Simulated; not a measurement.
# Be in [He] 2s2: an all-electron calculation

What are the levels of neutral beryllium, how large are its shells, and how does its energy divide?

Program: a radial shooting solver on a logarithmic mesh, Libxc functionals. Level of theory: non-relativistic Kohn-Sham, PBE, spin-unpolarised, spherical densities, point nucleus. These are calculated values, not measurements, unless marked.

**Experimental background.**

From NIST: ionisation energy of Be 9.3227 eV.

How close the calculation comes is told below.

## 1. The system

* element: beryllium (Z = 4)
* charge: 0
* electrons: 4
* configuration: [He] 2s2

Outer shells as boxes (Hund's rule):

Be
```
[He] core
2s [↑↓]
```

In the logs a row gives level, spin channel, occupation and eigenvalue; Etot, Ekin, Encl (electron-nucleus), Eh (Hartree) and Exc are energies, all in hartree; err is the last residual, it the number of iterations.

## 2. Self-consistent calculation

Settings of this run:

```text
Z 4
configuration [He] 2s2 2p0 3s0 3d0
relativity non-relativistic
functional pbe,pbe
spin unpolarised
nucleus point
```

On the command line:

```
$ python run_ks.py task.json out
```

This one command runs every case of the session in turn.

The log of the run:

```text
1s      1   2.0000          -3.90261099
2s      1   2.0000          -0.20612043
2p      1   0.0000          -0.07421095
3s      1   0.0000          -0.00195652
3d      1   0.0000           0.00147148
Etot -14.62994771585955
Ekin 14.55833074546588
Encl -33.638050667773705
Eh 7.168777942822393
Exc -2.719005736374119
err 6.860354679305495e-10
it 13
```

Residual by iteration: 3.4e-01, 2.3e-01, 7.9e-03, 2.0e-03, 7.1e-04, 5.4e-05, 4.3e-06, 1.3e-06, 8.5e-08, 4.5e-08, 6.2e-09, 6.9e-10, 6.9e-10.

## 3. Orbitals and density

Radial moments (bohr):

```tsv
level	occupation	energy (eV)	<r>	outermost maximum (interpolated)	90 % within	nodes
1s	2	-106.20	0.4209	0.266	0.760	0
2s	2	-5.609	2.604	2.04	4.14	1
2p	0	-2.019	3.218	2.29	5.48	0
```

The radial density on a logarithmic grid:

```tsv
r (bohr)	4πr²ρ (e/bohr)
0.0140	0.07907
0.0195	0.1458
0.0268	0.2607
0.0373	0.4622
0.0517	0.7934
0.0718	1.303
0.0997	2.013
0.138	2.863
0.192	3.635
0.267	3.959
0.370	3.506
0.514	2.355
0.707	1.163
0.982	0.5426
1.36	0.5965
1.89	0.8047
2.63	0.6914
3.65	0.3321
5.06	0.08208
7.03	0.008843
```

Electron localisation function: r (bohr), ELF and a bar.

```
   0.0125  1.00 ##############################
   0.0174  1.00 ##############################
   0.0242  1.00 ##############################
   0.0336  1.00 ##############################
   0.0466  1.00 ##############################
   0.0647  1.00 ##############################
   0.0891  1.00 ##############################
    0.124  1.00 ##############################
    0.172  1.00 ##############################
    0.238  1.00 ##############################
    0.331  1.00 ##############################
    0.459  1.00 ##############################
    0.638  0.80 ########################
    0.885  0.04 #
     1.23  0.07 ##
     1.71  0.95 #############################
     2.35  1.00 ##############################
     3.26  1.00 ##############################
     4.53  1.00 ##############################
     6.28  1.00 ##############################
     8.72  1.00 ##############################
```

Slater integrals of the outer shells (eV):

```tsv
integral	shells	value
F0	2s, 2s	9.503
F0	2s, 1s	13.415
G0	2s, 1s	0.832
F0	2s, 2p	8.560
G1	2s, 2p	5.273
F0	1s, 1s	61.203
F0	1s, 2p	11.334
G1	1s, 2p	0.688
F0	2p, 2p	7.814
F2	2p, 2p	3.522
```

X-ray form factor f at sin θ/λ (1/Å): 0.05: 3.72, 0.15: 2.48, 0.25: 1.83, 0.4: 1.51, 0.6: 1.19, 1: 0.62, 1.5: 0.26.

## 4. Summary of results

```
                        quantity                value
                    total energy    -14.62995 hartree
exchange-correlation share of it              18.59 %
                            −T/E               0.9951
          highest occupied level        2s, -5.609 eV
    most extended occupied level  2s, <r> = 2.60 bohr
 radius at density 0.001 e/bohr³            4.12 bohr
    maxima of the radial density                    2
         ionisation energy, NIST      9.323 (exp.) eV
```

What this shows: 2 principal shells are occupied and 2 maxima appear in the radial density. −T/E = 0.9951, near the virial value of 1. The top level binds by 5.609 eV, 60 % of the NIST ionisation energy of 9.323 eV; the potential of a semilocal functional falls off too fast, so its top eigenvalue is too shallow. 

Cost: the run behind this needed 0.06 s of wall time on one thread (processor not recorded).
